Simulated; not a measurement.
# La2ZrO3: from a guess to a relaxed structure, part 2 of 3

Aim: relax a trial structure of La2ZrO3 and see where it ends.

DFT PBE, scalar-relativistic, plane waves, PAW.

## 3. Coarse relaxation

input.yaml reads:

```yaml
crystal:
  lattice:
    - [3.56165075, 0.0, 0.0]
    - [0.0, 3.56165075, 0.0]
    - [0.0, 0.0, 7.77297189]
  atoms:
    - { symbol: La, position: [0.5, 0.0, 0.73918003] }
    - { symbol: La, position: [0.0, 0.5, 0.26081997] }
    - { symbol: Zr, position: [0.5, 0.5, 0.0] }
    - { symbol: O, position: [0.5, 0.0, 0.38228101] }
    - { symbol: O, position: [0.0, 0.5, 0.61771899] }
    - { symbol: O, position: [0.0, 0.0, 0.0] }
basis:
  ecutwfc: 420
kpoints:
  mp_grid: { grid: [6, 6, 2] }
hamiltonian:
  xc: pbe
scf:
  occupations: { method: gaussian, width: 0.1 }
  lower_state_search: "off"
output:
  forces: true
  stress: true
  eigenvalues: true
relax:
  adjacent_minimum: "off"
  f_tol: 0.04
  max_steps: 70
  cell: { stress_tol: 0.4 }
```

The run is started by

```sh
$ dft run input.yaml --threads 1 --pin off --max-ram 2560MiB --backend cpu --events-out ev --progress --plain --runs-dir out
```

Log:

```text
Warning: RAYON_NUM_THREADS=1 ignored (pool sized by the plan → 1); use --threads N
Engine: dft, aarch64-unknown-linux-gnu
Pseudopotentials: kind: paw
Pseudopotential: La, paw, valence charge 11, recommended cutoff 420 eV (normal), La.paw
Pseudopotential: Zr, paw, valence charge 12, recommended cutoff 420 eV (normal), Zr.paw
Pseudopotential: O, paw, valence charge 6, recommended cutoff 420 eV (normal), O.paw
Functional definition: PBE
  parameter kappa = 0.804
  parameter beta = 0.06672455060314922
  exchange = pbe_x(kappa = kappa, mu = beta*pi^2/3)
  correlation = pbe_c(beta = beta)
Crystal: 6 atoms, lattice volume = 98.603 Å³
Basis set: ecut = 420 eV, 1949 PW (Γ), exchange–correlation on 48×48×108 points (8 copies of the dense FFT grid, shifted against one another)
Bands: 32, of which v1, the nominal top of the filled ones, is band 26 counted from 1 (25 counted from 0)
Symmetry: 8 space group operations
Space group: P-4m2 (ITA 115), of the structure as read, at distance tolerance 4.6e-5 Å
k-points: 20 of 72
Non-local potential: La, projectors of the file, l = 0: 3, l = 1: 2, l = 2: 2, l = 3: 3
Non-local potential: Zr, projectors of the file, l = 0: 3, l = 1: 2, l = 2: 2, l = 3: 2
Non-local potential: O, projectors of the file, l = 0: 2, l = 1: 2, l = 2: 1
PAW form: soft (Blöchl's): semilocal exchange-correlation on the pseudo side does not see the compensation charge
PAW one-centre angular grid: La, 590 points (default); XC on 64 Gauss nodes
PAW one-centre angular grid: Zr, 590 points (default); XC on 64 Gauss nodes
PAW one-centre angular grid: O, 110 points (default); XC on 64 Gauss nodes
Initial density: superposition of atomic densities (neutral atoms: chi_scale 0, normalization atom), corrected by the library's trained network
Initial wavefunctions: pseudopotential atomic-orbital guess
Functional: x = pbe(κ = 0.804, μ = 0.2195149727645171), c = pbe(β = 0.06672455060314922)
SCF iter   1: F=—  HF=-18387.958043 eV  |F-HF|=—  |Δ(HF+E_count)|=         —  Δρ=1.01e-2  dr2=1.05e-1  ethr=1.77e-3  ⟨swp⟩=5.8  Hψ=2662  notcnv=0
preconditioner: auto → Kerker (q_TF=auto, 2.452 Å⁻¹)  [metal: Δε(μ)=0.012 eV  Ē_g=10.602 eV  σ=0.100 eV  W_gap=0.07  n_scr=26 (ndim 8)  ℏωp=23.7 eV  f_vac=0.000  D(μ)=8.24/eV (n_scr^D=92)]
SCF iter   2: F=—  HF=-18387.945370 eV  |F-HF|=—  |Δ(HF+E_count)|=   1.27e-2  Δρ=5.48e-3  dr2=2.75e-2  ethr=2.02e-4  ⟨swp⟩=3.1  Hψ=1193  notcnv=0  defer=14
SCF iter   3: F=—  HF=-18387.943595 eV  |F-HF|=—  |Δ(HF+E_count)|=   1.78e-3  Δρ=2.76e-3  dr2=1.08e-2  ethr=5.30e-5  ⟨swp⟩=2.0  Hψ=1002  notcnv=0  defer=14
SCF iter   4: F=—  HF=-18387.942324 eV  |F-HF|=—  |Δ(HF+E_count)|=   1.27e-3  Δρ=9.28e-4  dr2=3.25e-3  ethr=2.08e-5  ⟨swp⟩=2.0  Hψ=982  notcnv=0  defer=14
SCF iter   5: F=—  HF=-18387.942070 eV  |F-HF|=—  |Δ(HF+E_count)|=   2.54e-4  Δρ=6.86e-4  dr2=7.19e-4  ethr=6.25e-6  ⟨swp⟩=2.0  Hψ=877  notcnv=0  defer=14
SCF iter   6: F=—  HF=-18387.941971 eV  |F-HF|=—  |Δ(HF+E_count)|=   9.90e-5  Δρ=3.85e-4  dr2=3.83e-4  ethr=1.38e-6  ⟨swp⟩=2.0  Hψ=1001  notcnv=0  defer=14
SCF iter   7: F=—  HF=-18387.941935 eV  |F-HF|=—  |Δ(HF+E_count)|=   3.61e-5  Δρ=9.58e-5  dr2=2.23e-5  ethr=7.36e-7  ⟨swp⟩=2.1  Hψ=767  notcnv=0  defer=14
SCF iter   8: F=—  HF=-18387.942004 eV  |F-HF|=—  |Δ(HF+E_count)|=   6.92e-5  Δρ=3.09e-5  dr2=1.35e-6  ethr=4.28e-8  ⟨swp⟩=2.5  Hψ=1099  notcnv=0  defer=14
SCF iter   9: F=-18387.942004 eV  HF=-18387.942004 eV  |F-HF|=2.94e-8  |Δ(HF+E_count)|=   3.20e-7  Δρ=7.72e-6  dr2=6.54e-8  ethr=1.92e-10  ⟨swp⟩=11.4  Hψ=3626  notcnv=0
SCF 1 converged in 9 iterations: F = -18387.942004 eV  dr2 = 6.54e-8
relax step   1: F+E_penalty+E_count = -18387.94200438 eV  Δ(F+E_penalty+E_count) = +0.000e0 eV  max|allowed force component| = 6.941e0 eV/Å  Δτ_max = 0.0000 Å  P = -0.922 GPa  Ω = 98.603 Å³  (9 SCF iters, dr2 threshold 1.00e-7 eV, accepted)
Crystal: 6 atoms, lattice volume = 97.989 Å³
Basis set: ecut = 420 eV, 1919 PW (Γ), exchange–correlation on 48×48×108 points (8 copies of the dense FFT grid, shifted against one another)
Initial density: handed on by an earlier stage of this run
Initial wavefunctions: those handed on with the density
SCF iter   1: F=—  HF=-18391.007264 eV  |F-HF|=—  |Δ(HF+E_count)|=         —  Δρ=3.40e-2  dr2=4.96e0  ethr=3.10e-3  ⟨swp⟩=11.6  Hψ=3664  notcnv=0
preconditioner: auto → Kerker (q_TF=auto, 2.455 Å⁻¹)  [metal: Δε(μ)=0.016 eV  Ē_g=11.321 eV  σ=0.100 eV  W_gap=0.09  n_scr=26 (ndim 8)  ℏωp=23.7 eV  f_vac=0.000  D(μ)=7.80/eV (n_scr^D=84)]
SCF iter   2: F=—  HF=-18390.532103 eV  |F-HF|=—  |Δ(HF+E_count)|=   4.75e-1  Δρ=1.44e-2  dr2=1.32e0  ethr=3.10e-3  ⟨swp⟩=3.7  Hψ=1169  notcnv=0  defer=12
SCF iter   3: F=—  HF=-18390.376815 eV  |F-HF|=—  |Δ(HF+E_count)|=   1.55e-1  Δρ=9.14e-3  dr2=4.49e-1  ethr=2.54e-3  ⟨swp⟩=3.4  Hψ=852  notcnv=0  defer=12
SCF iter   4: F=—  HF=-18390.310635 eV  |F-HF|=—  |Δ(HF+E_count)|=   6.62e-2  Δρ=5.03e-3  dr2=7.48e-2  ethr=8.64e-4  ⟨swp⟩=3.4  Hψ=1176  notcnv=0  defer=11
SCF iter   5: F=—  HF=-18390.293848 eV  |F-HF|=—  |Δ(HF+E_count)|=   1.68e-2  Δρ=2.49e-3  dr2=1.15e-2  ethr=1.44e-4  ⟨swp⟩=2.5  Hψ=1002  notcnv=0  defer=11
SCF iter   6: F=—  HF=-18390.293058 eV  |F-HF|=—  |Δ(HF+E_count)|=   7.90e-4  Δρ=9.19e-4  dr2=8.63e-4  ethr=2.21e-5  ⟨swp⟩=2.2  Hψ=982  notcnv=0  defer=11
SCF iter   7: F=—  HF=-18390.293237 eV  |F-HF|=—  |Δ(HF+E_count)|=   1.79e-4  Δρ=7.57e-4  dr2=5.25e-4  ethr=1.66e-6  ⟨swp⟩=2.0  Hψ=1079  notcnv=0  defer=11
SCF iter   8: F=—  HF=-18390.293137 eV  |F-HF|=—  |Δ(HF+E_count)|=   1.01e-4  Δρ=1.74e-4  dr2=3.39e-5  ethr=1.01e-6  ⟨swp⟩=2.0  Hψ=958  notcnv=0  defer=11
SCF iter   9: F=—  HF=-18390.293155 eV  |F-HF|=—  |Δ(HF+E_count)|=   1.87e-5  Δρ=3.95e-5  dr2=1.89e-6  ethr=6.51e-8  ⟨swp⟩=2.0  Hψ=1143  notcnv=0  defer=11
SCF iter  10: F=-18390.293157 eV  HF=-18390.293157 eV  |F-HF|=4.79e-9  |Δ(HF+E_count)|=   1.19e-6  Δρ=7.33e-6  dr2=8.91e-8  ethr=1.15e-9  ⟨swp⟩=13.1  Hψ=3931  notcnv=0
SCF 2 converged in 10 iterations: F = -18390.293157 eV  dr2 = 8.91e-8
relax step   2: F+E_penalty+E_count = -18390.29315652 eV  Δ(F+E_penalty+E_count) = -2.351e0 eV  max|allowed force component| = 4.208e0 eV/Å  Δτ_max = 0.1950 Å  P = -1.974 GPa  Ω = 97.989 Å³  energy of the carried Pulay correction = +1.473e-3 eV  (10 SCF iters, dr2 threshold 6.00e-7 eV, accepted)
Crystal: 6 atoms, lattice volume = 95.932 Å³
Basis set: ecut = 420 eV, 1863 PW (Γ), exchange–correlation on 48×48×108 points (8 copies of the dense FFT grid, shifted against one another)
SCF iter   1: F=—  HF=-18392.406808 eV  |F-HF|=—  |Δ(HF+E_count)|=         —  Δρ=3.05e-2  dr2=4.55e0  ethr=3.10e-3  ⟨swp⟩=11.4  Hψ=3630  notcnv=0
preconditioner: auto → Kerker (q_TF=auto, 2.464 Å⁻¹)  [metal: Δε(μ)=0.035 eV  Ē_g=11.615 eV  σ=0.100 eV  W_gap=0.19  n_scr=26 (ndim 8)  ℏωp=24.0 eV  f_vac=0.000  D(μ)=4.21/eV (n_scr^D=38)]
SCF iter   2: F=—  HF=-18391.994600 eV  |F-HF|=—  |Δ(HF+E_count)|=   4.12e-1  Δρ=1.36e-2  dr2=1.36e0  ethr=3.10e-3  ⟨swp⟩=3.5  Hψ=1055  notcnv=0  defer=16
SCF iter   3: F=—  HF=-18391.841349 eV  |F-HF|=—  |Δ(HF+E_count)|=   1.53e-1  Δρ=8.40e-3  dr2=2.27e-1  ethr=2.62e-3  ⟨swp⟩=3.6  Hψ=936  notcnv=0  defer=14
SCF iter   4: F=—  HF=-18391.806678 eV  |F-HF|=—  |Δ(HF+E_count)|=   3.47e-2  Δρ=5.17e-3  dr2=5.88e-2  ethr=4.36e-4  ⟨swp⟩=3.0  Hψ=1100  notcnv=0  defer=13
SCF iter   5: F=—  HF=-18391.794686 eV  |F-HF|=—  |Δ(HF+E_count)|=   1.20e-2  Δρ=1.83e-3  dr2=1.04e-2  ethr=1.13e-4  ⟨swp⟩=2.4  Hψ=1119  notcnv=0  defer=13
SCF iter   6: F=—  HF=-18391.793665 eV  |F-HF|=—  |Δ(HF+E_count)|=   1.02e-3  Δρ=9.56e-4  dr2=7.99e-4  ethr=2.00e-5  ⟨swp⟩=2.1  Hψ=896  notcnv=0  defer=13
SCF iter   7: F=—  HF=-18391.793795 eV  |F-HF|=—  |Δ(HF+E_count)|=   1.30e-4  Δρ=7.78e-4  dr2=5.14e-4  ethr=1.54e-6  ⟨swp⟩=2.0  Hψ=1041  notcnv=0  defer=13
SCF iter   8: F=—  HF=-18391.793628 eV  |F-HF|=—  |Δ(HF+E_count)|=   1.67e-4  Δρ=1.54e-4  dr2=2.31e-5  ethr=9.88e-7  ⟨swp⟩=2.0  Hψ=991  notcnv=0  defer=13
SCF iter   9: F=—  HF=-18391.793636 eV  |F-HF|=—  |Δ(HF+E_count)|=   8.01e-6  Δρ=3.60e-5  dr2=2.34e-6  ethr=4.43e-8  ⟨swp⟩=2.1  Hψ=1093  notcnv=0  defer=12
SCF iter  10: F=-18391.793637 eV  HF=-18391.793637 eV  |F-HF|=4.19e-8  |Δ(HF+E_count)|=   3.43e-7  Δρ=8.04e-6  dr2=1.22e-7  ethr=1.15e-9  ⟨swp⟩=13.4  Hψ=4325  notcnv=0
SCF 3 converged in 10 iterations: F = -18391.793637 eV  dr2 = 1.22e-7
relax step   3: F+E_penalty+E_count = -18391.79363664 eV  Δ(F+E_penalty+E_count) = -1.500e0 eV  max|allowed force component| = 1.607e0 eV/Å  Δτ_max = 0.1949 Å  P = +2.657 GPa  Ω = 95.932 Å³  energy of the carried Pulay correction = +6.476e-3 eV  (10 SCF iters, dr2 threshold 6.00e-7 eV, accepted)
[... from here on, the SCF cycles and remarks between the steps are left out ...]
relax step   4: F+E_penalty+E_count = -18392.46221337 eV  Δ(F+E_penalty+E_count) = -6.686e-1 eV  max|allowed force component| = 3.611e-1 eV/Å  Δτ_max = 0.1046 Å  P = +2.955 GPa  Ω = 98.171 Å³  energy of the carried Pulay correction = +1.036e-3 eV  (10 SCF iters, dr2 threshold 6.00e-7 eV, accepted)
relax step   5: F+E_penalty+E_count = -18392.79630047 eV  Δ(F+E_penalty+E_count) = -3.341e-1 eV  max|allowed force component| = 1.559e-1 eV/Å  Δτ_max = 0.0514 Å  P = +1.270 GPa  Ω = 101.034 Å³  energy of the carried Pulay correction = -5.744e-3 eV  (9 SCF iters, dr2 threshold 6.00e-7 eV, accepted)
relax step   6: F+E_penalty+E_count = -18392.96069309 eV  Δ(F+E_penalty+E_count) = -1.644e-1 eV  max|allowed force component| = 7.587e-2 eV/Å  Δτ_max = 0.0285 Å  P = +2.295 GPa  Ω = 101.630 Å³  energy of the carried Pulay correction = -7.131e-3 eV  (9 SCF iters, dr2 threshold 6.00e-7 eV, accepted)
relax step   7: F+E_penalty+E_count = -18392.96702489 eV  Δ(F+E_penalty+E_count) = -6.332e-3 eV  max|allowed force component| = 2.682e-1 eV/Å  Δτ_max = 0.0118 Å  P = -1.244 GPa  Ω = 104.353 Å³  energy of the carried Pulay correction = -1.336e-2 eV  (8 SCF iters, dr2 threshold 6.00e-7 eV, accepted)
relax step   8: F+E_penalty+E_count = -18392.97556055 eV  Δ(F+E_penalty+E_count) = -8.536e-3 eV  max|allowed force component| = 2.951e-2 eV/Å  Δτ_max = 0.0136 Å  P = -0.025 GPa  Ω = 103.802 Å³  energy of the carried Pulay correction = -1.212e-2 eV  (8 SCF iters, dr2 threshold 6.00e-7 eV, accepted)
relax step   9: F+E_penalty+E_count = -18393.17298554 eV  Δ(F+E_penalty+E_count) = -1.974e-1 eV  max|allowed force component| = 4.439e-2 eV/Å  Δτ_max = 0.0000 Å  P = +1.906 GPa  Ω = 103.802 Å³  stress off target by 5.07e0 GPa  SCF on the basis re-selected at this cell (its energy is not comparable with the rows above)  (8 SCF iters)
relax step  10: F+E_penalty+E_count = -18393.23643887 eV  Δ(F+E_penalty+E_count) = -6.345e-2 eV  max|allowed force component| = 4.204e-2 eV/Å  Δτ_max = 0.0188 Å  P = +0.866 GPa  Ω = 106.233 Å³  energy of the carried Pulay correction = -5.710e-3 eV  (7 SCF iters, dr2 threshold 6.00e-7 eV, accepted)
relax step  11: F+E_penalty+E_count = -18393.23894232 eV  Δ(F+E_penalty+E_count) = -2.503e-3 eV  max|allowed force component| = 8.475e-3 eV/Å  Δτ_max = 0.0104 Å  P = -0.086 GPa  Ω = 107.863 Å³  energy of the carried Pulay correction = -1.016e-2 eV  (7 SCF iters, dr2 threshold 6.00e-7 eV, accepted)
Basis set: ecut = 420 eV, 2137 PW (Γ), exchange–correlation on 48×48×144 points (8 copies of the dense FFT grid, shifted against one another)
iter 1 solved again at ethr=3.58e-7 eV; its pass at ethr=3.10e-3 eV (dr2=1.86e-4 eV) is discarded
SCF iter   1: F=—  HF=-18393.253974 eV  |F-HF|=—  |Δ(HF+E_count)|=         —  Δρ=4.52e-4  dr2=3.41e-5  ethr=3.58e-7  ⟨swp⟩=3.9  Hψ=4739  notcnv=0
preconditioner: auto → Kerker (q_TF=auto, 2.416 Å⁻¹)  [metal: Δε(μ)=0.074 eV  Ē_g=11.430 eV  σ=0.100 eV  W_gap=0.37  n_scr=26 (ndim 8)  ℏωp=22.6 eV  f_vac=0.000  D(μ)=1.58/eV (n_scr^D=4)]
SCF iter   2: F=—  HF=-18393.254049 eV  |F-HF|=—  |Δ(HF+E_count)|=   7.53e-5  Δρ=2.25e-4  dr2=1.03e-5  ethr=6.56e-8  ⟨swp⟩=2.0  Hψ=1004  notcnv=0
SCF iter   3: F=—  HF=-18393.254087 eV  |F-HF|=—  |Δ(HF+E_count)|=   3.75e-5  Δρ=1.01e-4  dr2=1.54e-6  ethr=1.99e-8  ⟨swp⟩=2.0  Hψ=815  notcnv=0
SCF iter   4: F=—  HF=-18393.254095 eV  |F-HF|=—  |Δ(HF+E_count)|=   8.82e-6  Δρ=9.33e-6  dr2=8.30e-8  ethr=2.96e-9  ⟨swp⟩=2.0  Hψ=1054  notcnv=0
SCF iter   5: F=—  HF=-18393.254095 eV  |F-HF|=—  |Δ(HF+E_count)|=  4.44e-10  Δρ=4.57e-6  dr2=4.50e-8  ethr=1.60e-10  ⟨swp⟩=2.0  Hψ=1084  notcnv=0
SCF iter   6: F=—  HF=-18393.254095 eV  |F-HF|=—  |Δ(HF+E_count)|=   3.52e-9  Δρ=1.26e-6  dr2=8.23e-9  ethr=8.65e-11  ⟨swp⟩=2.2  Hψ=856  notcnv=0
SCF iter   7: F=-18393.254095 eV  HF=-18393.254095 eV  |F-HF|=7.64e-11  |Δ(HF+E_count)|=   1.14e-9  Δρ=4.29e-7  dr2=3.23e-10  ethr=7.38e-12  ⟨swp⟩=6.8  Hψ=2589  notcnv=0
SCF 12 converged in 7 iterations: F = -18393.254095 eV  dr2 = 3.23e-10
relax step  12: F+E_penalty+E_count = -18393.25409536 eV  Δ(F+E_penalty+E_count) = -1.515e-2 eV  max|allowed force component| = 7.971e-3 eV/Å  Δτ_max = 0.0000 Å  P = +0.002 GPa  Ω = 107.863 Å³  stress off target by 9.23e-2 GPa  SCF on the basis re-selected at this cell (its energy is not comparable with the rows above)  (7 SCF iters)
basis re-selected at this cell: Δ(F+E_penalty+E_count) = -1.515e-2 eV, ΔP = +0.088 GPa vs the last step (what re-selecting the basis moved, of the pressure what is left beyond the Pulay correction that the steps carried, after the strain that the cell walked since its last selection, with what the two solves' SCF thresholds leave and, on support functions, any second-order correction that the steps lacked; it is no measure of the basis error at this ecutwfc). The dense FFT grid was sized anew with the basis: this SCF ran on 24×24×72 points, the steps before it on 24×24×64, so part of this shift can come from that change (see relax.cell in the input reference). This SCF's stress stands 9.23e-2 GPa from its target on what of the cell is left free (relax.cell.stress_tol is 4.00e-1 GPa) and its largest allowed force component is 7.97e-3 eV/Å (relax.f_tol is 4.00e-2 eV/Å): within both
SCF converged after 7 iterations
Free energy (F): -18393.254095 eV
Harris-Foulkes:  -18393.254095 eV  (|F-HF|=7.64e-11)
Internal energy: -18393.246207 eV  (E = F + TS)
E sigma→0 (E₀):  -18393.250151 eV
Entropy (-TS):   -0.007888 eV (-1.315 meV/atom)
Fermi energy:    13.022575 eV
--- Per-component energies (eV) ---
  E_band       = -132.480778
  E_kinetic    = 1246.051245
  E_local      = -2478.694657  (includes V_loc(G=0)·N_el)
  E_nonlocal   = 417.354469
  E_hartree    = 884.804823
  E_xc         = -664.075966
  E_vxc        = -771.791615  (∫ρ·V_xc dr)
  E_paw        = -14261.701858  (= ΣΔE_a)
  E_vpaw       = -315.016949  (= ΣTr[D̂ρ^β])
  E_aug_tail   = 0.007238  (compensation charges beyond the density's cutoff)
  E_ewald      = -3536.991502
  E_smearing   = -0.007888  (= −TS)
  E_closure    = 0.000000  (closes the sum)
  Σ components = -18393.254095   (vs F -18393.254095, Δ=0.00e0)
--- Forces (eV/Å), atoms counted from 1 ---
  atom   1  La     0.00000000    -0.00000000     0.00301307
  atom   2  La     0.00000000    -0.00000000    -0.00301307
  atom   3  Zr    -0.00000000     0.00000000     0.00000000
  atom   4  O     -0.00000000     0.00000000     0.00797128
  atom   5  O     -0.00000000     0.00000000    -0.00797128
  atom   6  O     -0.00000000     0.00000000     0.00000000
  max |Σ_I F_I| component: 3.30e-17 eV/Å
--- Stress (GPa, compression-positive) ---
       -0.043270      -0.000000      -0.000000
       -0.000000      -0.043270       0.000000
       -0.000000       0.000000       0.092304
  P = ⅓ Tr σ = 0.0019 GPa (0.019 kbar)
--- Band table (eV; the first three rows and the last of 20) ---
  k-point 0: bands = ["-36.7488", "-20.1664", "-20.0362", "-14.6943", "-14.6447", "-14.6447", "-7.1188", "-6.6922", "-6.1302", "-3.5708", "-3.1078", "-3.1078", "-3.0325", "-2.9236", "-2.9236", "7.2442", "7.7227", "8.4348", "8.4348", "8.5612", "8.5612", "8.6418", "9.0850", "9.0850", "10.8646", "11.2865", "11.5644", "12.0756", "14.3031", "14.3771", "14.5235", "14.5235"]
  k-point 1: bands = ["-36.7488", "-20.1668", "-20.0358", "-14.6945", "-14.6447", "-14.6447", "-7.1092", "-6.7030", "-6.1299", "-3.5698", "-3.1080", "-3.1080", "-3.0325", "-2.9234", "-2.9234", "7.2057", "7.8826", "8.4011", "8.4438", "8.4438", "8.5503", "8.5503", "9.0866", "9.0866", "11.2698", "11.3042", "11.4935", "12.1662", "13.5576", "14.4946", "14.5240", "14.5240"]
  k-point 2: bands = ["-36.7405", "-20.0842", "-19.9692", "-14.7852", "-14.6838", "-14.6300", "-7.2949", "-6.6500", "-6.5169", "-3.7840", "-3.6120", "-3.0029", "-2.8360", "-2.8226", "-2.2379", "7.3366", "7.4754", "7.6308", "7.9815", "8.0326", "8.2428", "8.5901", "8.6412", "8.9332", "11.1792", "12.0857", "12.3665", "12.7788", "14.1306", "14.2205", "14.3810", "14.6018"]
  k-point 19: bands = ["-36.6840", "-19.5317", "-19.5317", "-14.9854", "-14.9854", "-14.6149", "-6.6275", "-6.6275", "-6.5919", "-4.9206", "-4.8388", "-4.6574", "-4.5798", "-3.1999", "-3.1999", "7.6974", "7.6974", "7.8117", "7.9396", "8.0087", "8.0087", "8.5798", "9.3251", "9.3466", "12.2364", "12.2364", "12.8471", "14.5510", "14.5513", "14.7297", "14.8414", "14.8899"]
--- Relaxed structure (10 steps of the walk, 10 accepted, 2 SCFs on fresh bases) ---
  F+E_penalty+E_count = -18393.25409536 eV   max|allowed force component| = 7.971e-3 eV/Å   (the final SCF, on the basis selected at the relaxed cell)
  cell:  # Å, volume = 107.8632 Å³
    - [3.325102026108922, 8.908675650162119e-34, -9.503747343981542e-33]
    - [8.908675650162119e-34, 3.325102026108922, 0.0]
    - [-2.0741045694733176e-32, 0.0, 9.755806244050213]
  atoms:
    - { symbol: La, position: [0.49999999999999994, -2.1382117680737565e-50, 0.6613384535230021] }
    - { symbol: La, position: [2.763551712891925e-34, 0.49999999999999994, 0.33866154647699803] }
    - { symbol: Zr, position: [0.49999999999999994, 0.49999999999999994, 1.264651388981404e-18] }
    - { symbol: O, position: [0.49999999999999994, -2.1382117680737565e-50, 0.40269289482847215] }
    - { symbol: O, position: [1.6822813013025894e-33, 0.49999999999999994, 0.597307105171528] }
    - { symbol: O, position: [-1.4620420718012916e-33, -2.11351176553114e-84, 1.264651388981404e-18] }
```

Run time: 1.8 min. Hardware: 1 thread of Arm Neoverse V1, shared host; peak memory 0.39 GiB.

Step by step:

```
step  E - E(step 1) (eV/cell)  largest force component (eV/Å)  pressure (GPa)  volume (Å³)
   1                   0.0000                          6.9411           -0.92        98.60
   2                  -2.3512                          4.2077           -1.97        97.99
   3                  -3.8516                          1.6065            2.66        95.93
   4                  -4.5202                          0.3611            2.95        98.17
   5                  -4.8543                          0.1559            1.27       101.03
   6                  -5.0187                          0.0759            2.30       101.63
   7                  -5.0250                          0.2682           -1.24       104.35
   8                  -5.0336                          0.0295           -0.02       103.80
   9                  -5.2310                          0.0444            1.91       103.80
  10                  -5.2944                          0.0420            0.87       106.23
  11                  -5.2969                          0.0085           -0.09       107.86
  12                  -5.3121                          0.0080            0.00       107.86
```

Step 1 is the start. Steps 9, 12 each repeat the geometry before them on a plane-wave basis chosen anew, so the energy can jump there without any move.

|  | before | after | change |
| --- | --- | --- | --- |
| a (Å) | 3.562 | 3.325 | -6.6 % |
| b (Å) | 3.562 | 3.325 | -6.6 % |
| c (Å) | 7.773 | 9.756 | +25.5 % |
| volume (Å³/atom) | 16.43 | 17.98 | +9.4 % |
| shortest distance (Å) | 2.518 | 2.351 | -6.6 % |
| space group (0.01 Å) | P-4m2 | P-4m2 | same |


Forces and stress were held to the start's 8 operations: a distortion of lower symmetry was not tested.

## 4. Spin check on a coarse mesh

input.yaml reads:

```yaml
crystal:
  lattice:
    - [3.3251020261, 0.0, 0.0]
    - [0.0, 3.3251020261, 0.0]
    - [0.0, 0.0, 9.7558062441]
  atoms:
    - { symbol: La, position: [0.5, 0.0, 0.6613384535] }
    - { symbol: La, position: [0.0, 0.5, 0.3386615465] }
    - { symbol: Zr, position: [0.5, 0.5, 0.0], spin: 1.0 }
    - { symbol: O, position: [0.5, 0.0, 0.4026928948] }
    - { symbol: O, position: [0.0, 0.5, 0.5973071052] }
    - { symbol: O, position: [0.0, 0.0, 0.0] }
basis:
  ecutwfc: 420
kpoints:
  mp_grid: { grid: [6, 6, 2] }
hamiltonian:
  xc: pbe
scf:
  occupations: { method: gaussian, width: 0.1 }
  lower_state_search: "off"
output:
  forces: true
  stress: true
  eigenvalues: true
  populations: true
magnetization:
  spin_polarized: true
```

The run is started by

```sh
$ dft run input.yaml --threads 1 --pin off --max-ram 2560MiB --backend cpu --events-out ev --progress --plain --runs-dir out
```

Log (excerpt; [...] marks lines left out):

```text
[...]
SCF converged after 16 iterations
Magnetization: 0.0000 μB (26.0000 up, 26.0000 down)
Absolute magnetization: 0.0000 μB (∫|ρ↑−ρ↓|, with the PAW one-centre terms)
Spin contamination: 0.0000 ħ² per cell (⟨S²⟩ above its minimum at these occupations)
[...]
        0.000000      -0.043261       0.000000
       -0.000000       0.000000       0.092239
  P = ⅓ Tr σ = 0.0019 GPa (0.019 kbar)
--- Band table (eV; the first three rows and the last of 40) ---
[...]
--- Löwdin populations: 6 sites ---
  site symbol       q [e]    m [muB]
     0     La     10.3840     0.0000
     1     La     10.3840     0.0000
     2     Zr     11.4747     0.0000
     3      O      6.4756    -0.0000
     4      O      6.4756    -0.0000
     5      O      6.6695    -0.0000
  spilling = 0.002625 (of n_electrons = 52.000000)
```

Wall time 30 s (1 thread of Arm Neoverse V1, shared host); peak memory 0.41 GiB.

By site:

```csv
atom,Löwdin electrons
La1,10.38
La2,10.38
Zr3,11.47
O4,6.48
O5,6.48
O6,6.67
```

The same cell is solved with trial moments on Zr. The largest site moment that stays is 0.00 μB and the cell's total 0.00 μB. The workflow keeps spin only above 0.25 μB on a site, so the next run goes without spin.

(Part 2 of 3 ends here.)
